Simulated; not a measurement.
# Al3Ni2: an energy map of one atom, part 2 of 2

The task, for Al3Ni2: map the energy of atom 2 (Al) over a plane.

DFT PBEsol, scalar-relativistic, plane waves, PAW. The steps go on from the part before.

## Step 8: At p = 0.000, q = 0.450

The input, input.yaml:

```yaml
crystal:
  lattice:
    - [4.0031396433, 0.0, 0.0]
    - [-2.0015698216, 3.466820626, 0.0]
    - [0.0, 0.0, 4.8594646107]
  atoms:
    - { symbol: Al, position: [0.0, 0.0, 0.0] }
    - { symbol: Al, position: [0.3333333333, 0.6666666667, 0.7403856998] }
    - { symbol: Al, position: [0.6666666667, 0.3333333333, 0.3522170941] }
    - { symbol: Ni, position: [0.3333333333, 0.6666666667, 0.1455709067] }
    - { symbol: Ni, position: [0.6666666667, 0.3333333333, 0.8544290933] }
basis:
  ecutwfc: 420
kpoints:
  mp_grid: { grid: [12, 12, 10] }
hamiltonian:
  xc: pbesol
scf:
  occupations: { method: gaussian, width: 0.15 }
output:
  forces: true
  stress: true
  eigenvalues: true
```

Launch:

```console
$ dft run input.yaml --threads 2 --pin off --max-ram 5120MiB --backend cpu --events-out ev --progress --plain --runs-dir out
```

Output (excerpt; [...] marks lines left out):

```text
[...]
SCF converged after 8 iterations
Free energy (F): -13185.357493 eV
[...]
E sigma→0 (E₀):  -13185.350506 eV
Entropy (-TS):   -0.013974 eV (-2.795 meV/atom)
Fermi energy:    11.260676 eV
[...]
--- Forces (eV/Å), atoms counted from 1 ---
  atom   1  Al     0.00000000     0.00000000     0.68983993
  atom   2  Al    -0.00000000     0.00000000    -6.78020844
  atom   3  Al     0.00000000    -0.00000000     0.90835513
  atom   4  Ni    -0.00000000    -0.00000000     4.47513009
  atom   5  Ni     0.00000000     0.00000000     0.70684282
[...]
--- Stress (GPa, compression-positive) ---
        5.064299      -0.000000      -0.000000
       -0.000000       5.064299      -0.000000
       -0.000000      -0.000000      18.853073
  P = ⅓ Tr σ = 9.6606 GPa (96.606 kbar)
--- Band table (eV; the first three rows and the last of 162) ---
  k-point 0: bands = ["-91.9641", "-91.8814", "-52.5479", "-52.5338", "-52.5338", "-52.4894", "-52.3991", "-52.3991", "0.4956", "5.7603", "6.8018", "7.2436", "7.2436", "7.9215", "7.9215", "9.0915", "9.0915", "9.3551", "9.4846", "9.4846", "9.8688", "12.5923", "12.5923", "14.2630", [...]
[...]
```

Run time: 14 s. Hardware: 2 threads of Intel Xeon Platinum 8375C at 2.90GHz (Ice Lake), shared host; peak memory 0.54 GiB.

## Step 9: p = -0.450, q = -0.225

Changes to input.yaml since step 8:

```diff
@@ -7,3 +7,3 @@
     - { symbol: Al, position: [0.0, 0.0, 0.0] }
-    - { symbol: Al, position: [0.3333333333, 0.6666666667, 0.7403856998] }
+    - { symbol: Al, position: [0.2209215665, 0.6666666667, 0.6014815089] }
     - { symbol: Al, position: [0.6666666667, 0.3333333333, 0.3522170941] }
```

Launch:

```console
$ dft run input.yaml --threads 2 --pin off --max-ram 5120MiB --backend cpu --events-out ev --progress --plain --runs-dir out
```

Output (excerpt; [...] marks lines left out):

```text
Warning: RAYON_NUM_THREADS=2 ignored (pool sized by the plan → 2); use --threads N
[...]
[... 4 set-up lines as earlier in the session ...]
[...]
Crystal: 5 atoms, lattice volume = 67.440 Å³
Basis set: ecut = 420 eV, 1325 PW (Γ), exchange–correlation on 54×54×72 points (8 copies of the dense FFT grid, shifted against one another)
Bands: 28, of which v1, the nominal top of the filled ones, is band 23 counted from 1 (22 counted from 0)
[... 2 set-up lines as earlier in the session ...]
k-points: 724 of 1440 (time reversal used)
[...]
SCF iter   1: F=—  HF=-13185.768177 eV  |F-HF|=—  |Δ(HF+E_count)|=         —  Δρ=1.45e-2  dr2=8.05e-2  ethr=1.77e-3  ⟨swp⟩=6.2  Hψ=91674  notcnv=0
[...]
SCF iter   8: F=-13185.755395 eV  HF=-13185.755395 eV  |F-HF|=2.47e-9  |Δ(HF+E_count)|=   8.82e-9  Δρ=3.21e-6  dr2=6.74e-9  ethr=2.22e-10  ⟨swp⟩=4.0  Hψ=69631  notcnv=0
[...]
SCF converged after 8 iterations
Free energy (F): -13185.755395 eV
[...]
E sigma→0 (E₀):  -13185.746959 eV
Entropy (-TS):   -0.016872 eV (-3.374 meV/atom)
Fermi energy:    11.264457 eV
[...]
--- Forces (eV/Å), atoms counted from 1 ---
  atom   1  Al    -0.36626229     0.11139602    -0.03143250
  atom   2  Al     3.10770674     1.33861427     2.59827105
  atom   3  Al    -1.84923913    -1.02985278    -1.37367378
  atom   4  Ni    -0.15009289     0.00132537    -1.13428071
  atom   5  Ni    -0.74212190    -0.42148191    -0.05887883
[...]
--- Stress (GPa, compression-positive) ---
        5.842445       6.531331       1.876396
        6.531332       3.406512       2.228225
        1.876396       2.228224       4.852740
  P = ⅓ Tr σ = 4.7006 GPa (47.006 kbar)
--- Band table (eV; the first three rows and the last of 724) ---
[... band rows left out ...]
[...]
```

Wall time 58 s (2 threads of Intel Xeon Platinum 8375C at 2.90GHz (Ice Lake), shared host); peak memory 1.2 GiB.

## Step 10: At p = -0.450, q = 0.225

Changes to input.yaml since step 9:

```diff
@@ -7,3 +7,3 @@
     - { symbol: Al, position: [0.0, 0.0, 0.0] }
-    - { symbol: Al, position: [0.2209215665, 0.6666666667, 0.6014815089] }
+    - { symbol: Al, position: [0.2209215665, 0.6666666667, 0.6940843029] }
     - { symbol: Al, position: [0.6666666667, 0.3333333333, 0.3522170941] }
```

Launch:

```console
$ dft run input.yaml --threads 2 --pin off --max-ram 5120MiB --backend cpu --events-out ev --progress --plain --runs-dir out
```

Output (excerpt; [...] marks lines left out):

```text
[...]
SCF converged after 8 iterations
Free energy (F): -13185.592207 eV
[...]
E sigma→0 (E₀):  -13185.584211 eV
Entropy (-TS):   -0.015991 eV (-3.198 meV/atom)
Fermi energy:    11.247472 eV
[...]
--- Forces (eV/Å), atoms counted from 1 ---
  atom   1  Al    -1.11176033     0.44693000     0.90867341
  atom   2  Al     3.91600005     1.07434606    -3.33444958
  atom   3  Al    -0.59891744    -0.35154271     0.15706442
  atom   4  Ni    -0.01689603     0.01266939     1.14129786
  atom   5  Ni    -2.18843589    -1.18240481     1.12740346
[...]
--- Stress (GPa, compression-positive) ---
        9.084781       4.327665      -4.087059
        4.327665       5.230759       0.581666
       -4.087059       0.581665       7.971425
  P = ⅓ Tr σ = 7.4290 GPa (74.290 kbar)
--- Band table (eV; the first three rows and the last of 724) ---
  k-point 0: bands = ["-91.9742", "-91.7730", "-52.6845", "-52.4957", "-52.4177", "-52.3513", "-52.3186", "-52.3097", "0.5786", "5.8065", "6.5055", "7.3773", "7.5944", "8.0493", "8.1524", "8.8648", "9.2490", "9.5022", "9.5553", "9.6878", "9.8867", "12.2845", "13.0374", "13.9709", [...]
[...]
```

It took 54 s on 2 threads of Intel Xeon Platinum 8375C at 2.90GHz (Ice Lake), shared host; peak memory 1.2 GiB.

## Step 11: Point p = -0.225, q = -0.450

Changes to input.yaml since step 10:

```diff
@@ -7,3 +7,3 @@
     - { symbol: Al, position: [0.0, 0.0, 0.0] }
-    - { symbol: Al, position: [0.2209215665, 0.6666666667, 0.6940843029] }
+    - { symbol: Al, position: [0.2771274499, 0.6666666667, 0.555180112] }
     - { symbol: Al, position: [0.6666666667, 0.3333333333, 0.3522170941] }
```

Launch:

```console
$ dft run input.yaml --threads 2 --pin off --max-ram 5120MiB --backend cpu --events-out ev --progress --plain --runs-dir out
```

Output (excerpt; [...] marks lines left out):

```text
[...]
SCF converged after 8 iterations
Free energy (F): -13185.258459 eV
[...]
E sigma→0 (E₀):  -13185.250560 eV
Entropy (-TS):   -0.015798 eV (-3.160 meV/atom)
Fermi energy:    11.271899 eV
[...]
--- Forces (eV/Å), atoms counted from 1 ---
  atom   1  Al    -0.08828805     0.01308754    -0.44102579
  atom   2  Al     1.30754777     0.42020698     6.44740252
  atom   3  Al    -1.31609299    -0.38614832    -1.29734523
  atom   4  Ni     0.19715737    -0.00153446    -4.02922097
  atom   5  Ni    -0.10032535    -0.04561167    -0.67982559
[...]
--- Stress (GPa, compression-positive) ---
        4.761406       4.239915       1.213368
        4.239913       3.790867       0.828538
        1.213367       0.828538      12.880027
  P = ⅓ Tr σ = 7.1441 GPa (71.441 kbar)
--- Band table (eV; the first three rows and the last of 724) ---
  k-point 0: bands = ["-91.9777", "-91.6245", "-52.6499", "-52.4815", "-52.4757", "-52.2361", "-52.1726", "-52.1145", "0.6869", "6.1503", "6.4530", "7.7312", "7.7685", "8.3166", "8.3693", "8.9706", "9.0589", "9.1033", "9.5740", "9.6283", "10.0298", "12.1071", "12.5760", "14.2127", [...]
[...]
```

Wall time 52 s (2 threads of Intel Xeon Platinum 8375C at 2.90GHz (Ice Lake), shared host); peak memory 1.2 GiB.

## Step 12: The same system, input altered

Changes to input.yaml since step 11:

```diff
@@ -13,2 +13,3 @@
   ecutwfc: 420
+  ecutrho_ratio: 1
 kpoints:
@@ -19,5 +20,6 @@
   occupations: { method: gaussian, width: 0.15 }
+  max_iter: 50
 output:
   forces: true
+  eigenvalues: true
   stress: true
-  eigenvalues: true
```

Launch:

```console
$ dft run input.yaml --threads 2 --pin off --max-ram 5120MiB --backend cpu --events-out ev --progress --plain --runs-dir out
```

Output (excerpt; [...] marks lines left out):

```text
Warning: basis.ecutrho_ratio = 1 (ecutrho = 420 eV) is below the records' recommended 1680 eV
settings of this run that can trade accuracy for cost: basis.ecutrho_ratio < 4. Do not mix this run's numbers with those of runs without the same settings; the input reference describes each key
Warning: RAYON_NUM_THREADS=2 ignored (pool sized by the plan → 2); use --threads N
[...]
[... 4 set-up lines as earlier in the session ...]
[...]
Crystal: 5 atoms, lattice volume = 67.440 Å³
Basis set: ecut = 420 eV, 1325 PW (Γ), exchange–correlation on 40×40×60 points (8 copies of the dense FFT grid, shifted against one another)
Bands: 28, of which v1, the nominal top of the filled ones, is band 23 counted from 1 (22 counted from 0)
[... 1 set-up line as earlier in the session ...]
[...]
SCF converged after 8 iterations
Free energy (F): -13187.964848 eV
[...]
E sigma→0 (E₀):  -13187.956939 eV
Entropy (-TS):   -0.015818 eV (-3.164 meV/atom)
Fermi energy:    11.264461 eV
[...]
--- Forces (eV/Å), atoms counted from 1 ---
  atom   1  Al    -0.08704874     0.01288604    -0.44161169
  atom   2  Al     1.30931844     0.42169151     6.44207283
  atom   3  Al    -1.31487420    -0.38656427    -1.28648445
  atom   4  Ni     0.20085246    -0.00109641    -4.67082072
  atom   5  Ni    -0.10824157    -0.04691552    -0.04322514
[...]
--- Stress (GPa, compression-positive) ---
       26.373761       4.310713       1.130917
        4.310712      25.407457       0.818523
        1.130917       0.818523      41.402217
  P = ⅓ Tr σ = 31.0611 GPa (310.611 kbar)
--- Band table (eV; the first three rows and the last of 724) ---
[... band rows left out ...]
[...]
settings of this run that can trade accuracy for cost: basis.ecutrho_ratio < 4. Do not mix this run's numbers with those of runs without the same settings; the input reference describes each key
```

It took 50 s on 2 threads of Intel Xeon Platinum 8375C at 2.90GHz (Ice Lake), shared host; peak memory 1.2 GiB.

## Step 13: Checking the result

The run converged and reported no error, with warnings (cutoff below recommended). It gives a pressure of 31 GPa, far from the sound run.

Look at the input: basis.ecutrho_ratio is 1. The density grid can't hold the products of the orbitals.

To undo it: delete basis.ecutrho_ratio (the default then holds).

| run | ending | energy change | pressure (GPa) | gap (eV) | force (eV/Å) | cycles | time |
| --- | --- | --- | --- | --- | --- | --- | --- |
| step 11 | converged | 0 | 7.1 | 0.00 | 6.59 | 8 | 52 s |
| altered | converged | -541.3 meV/atom | 31.1 | 0.00 | 6.59 | 8 | 50 s |

Changing the numerical grids moves the energy by -541.3 meV/atom, and the pressure goes from 7.1 to 31.1 GPa. The log warns that the cutoff is under what these potentials recommend, so the shift holds truncation error.

## Step 14: At p = -0.225, q = 0.000

Changes to input.yaml since step 11:

```diff
@@ -7,3 +7,3 @@
     - { symbol: Al, position: [0.0, 0.0, 0.0] }
-    - { symbol: Al, position: [0.2771274499, 0.6666666667, 0.555180112] }
+    - { symbol: Al, position: [0.2771274499, 0.6666666667, 0.6477829059] }
     - { symbol: Al, position: [0.6666666667, 0.3333333333, 0.3522170941] }
```

Launch:

```console
$ dft run input.yaml --threads 2 --pin off --max-ram 5120MiB --backend cpu --events-out ev --progress --plain --runs-dir out
```

Output (excerpt; [...] marks lines left out):

```text
[...]
SCF converged after 7 iterations
Free energy (F): -13186.535474 eV
[...]
E sigma→0 (E₀):  -13186.527728 eV
Entropy (-TS):   -0.015493 eV (-3.099 meV/atom)
Fermi energy:    11.280994 eV
[...]
--- Forces (eV/Å), atoms counted from 1 ---
  atom   1  Al    -0.31489707     0.05691303     0.09116676
  atom   2  Al     1.48863713     0.26719603    -0.08408331
  atom   3  Al    -0.51182574    -0.15189619    -0.12809010
  atom   4  Ni    -0.08877540     0.00186775     0.00344239
  atom   5  Ni    -0.57313972    -0.17407585     0.11752581
[...]
--- Stress (GPa, compression-positive) ---
        1.603378       2.183250      -0.407365
        2.183250       0.662380       0.309097
       -0.407365       0.309097       0.811920
  P = ⅓ Tr σ = 1.0259 GPa (10.259 kbar)
--- Band table (eV; the first three rows and the last of 724) ---
  k-point 0: bands = ["-91.8093", "-91.7823", "-52.4128", "-52.3720", "-52.3508", "-52.3267", "-52.3205", "-52.2945", "0.6923", "6.0309", "6.4165", "7.6613", "7.7225", "8.2684", "8.2812", "9.0524", "9.2560", "9.5032", "9.6070", "9.6554", "10.0065", "12.3598", "12.7854", "14.2773", [...]
[...]
```

Wall time 50 s (2 threads of Intel Xeon Platinum 8375C at 2.90GHz (Ice Lake), shared host); peak memory 1.2 GiB.

## Step 15: All points together

Energy above the undisturbed cell in eV/cell; points alike by symmetry are filled in, and a dash was not computed:

```csv
p \ q,-0.450,-0.225,0.000,0.225,0.450
-0.450,1.923,0.944,0.698,1.107,2.254
-0.225,1.441,–,0.164,–,–
0.000,1.298,–,0.000,–,1.342
0.225,1.441,–,0.164,–,–
0.450,1.923,0.944,0.698,1.107,2.254
```

Pressure in GPa:

```
 p \ q  -0.450  -0.225  0.000  0.225  0.450
-0.450     9.5     4.7    4.1    7.4   14.7
-0.225     7.1       –    1.0      –      –
 0.000     6.4       –    0.0      –    9.7
 0.225     7.1       –    1.0      –      –
 0.450     9.5     4.7    4.1    7.4   14.7
```

## Step 16: Outcome

What follows sums up all 2 parts.

```
                                           quantity                                        value
                                      highest point    2.254 eV/cell at (p, q) = (-0.450, 0.450)
                  lowest point away from the origin             0.164 eV/cell at (-0.225, 0.000)
step 12, run with ecutrho_ratio 1 (against step 11)  converged, 8 SCF cycles; not a sound result
```

**Reading.** No computed point lies below the origin. The final runs have no spin polarisation, so no magnetic state was tried and one may lie lower.
